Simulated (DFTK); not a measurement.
**Si under changes of volume**

One of the cells (20.165 Å³/atom); the others are scaled copies at fixed shape and fractional positions:

```
CELL_PARAMETERS angstrom
0.00000 2.72185 2.72185
2.72185 0.00000 2.72185
2.72185 2.72185 0.00000
ATOMIC_POSITIONS crystal
Si 0.50000 0.50000 0.50000
Si 0.75000 0.75000 0.75000
```

```yaml
Program: DFTK 0.8.2
Functional: PBE
Potentials_or_basis: dojo.nc.sr.pbe.v0_4_1.standard.upf (PBE)
Cutoff: 653 eV
k_mesh: 8 × 8 × 8
Occupations: fermi-dirac, width 0.05 eV
Spin: no spin polarisation
```

| volume (Å³/atom) | energy over the lowest point (meV/atom) | pressure (GPa) | gap on the mesh (eV) |
| --- | --- | --- | --- |
| 18.955 | 34.18 | 7.9 | 0.52 |
| 19.358 | 17.46 | 5.4 | 0.56 |
| 19.761 | 6.57 | 3.2 | 0.59 |
| 20.165 | ? | ? | ? |
| 20.568 | 0.00 | -0.5 | 0.66 |
| 20.971 | 3.34 | -2.1 | 0.69 |
| 21.375 | 10.52 | -3.6 | 0.71 |

Problem. What does the run at 20.165 Å³/atom give?

Solution. Energy over the lowest point 0.92 meV/atom; pressure 1.3 GPa; gap on the mesh 0.62 eV.

Worked out: A Birch-Murnaghan fit of order 3 (a polynomial in V^(-2/3)) to the other rows has its minimum at 20.45 Å³/atom with B0 = V·E''(V) = 88 GPa and B' = 4.3. It gives 0.92 meV/atom at 20.165 Å³/atom, against the run's 0.92, and -dE/dV = 1.3 GPa, against 1.3. A straight line through the other rows of the gap, of slope 1.61 eV per unit of ln V, gives 0.62 eV, against the run's 0.62.

Energies are extrapolated to zero smearing.

A mesh can miss the band edges.

Run times: 7 timed runs behind this (PBE single point; inputs of 2 atoms) took 12 to 14 s of wall time each (median 13 s), on one thread of Intel Xeon Platinum 8559C (Emerald Rapids). Launch command: `julia --threads=1 run.jl`. The hosts were shared, so the times are rough.
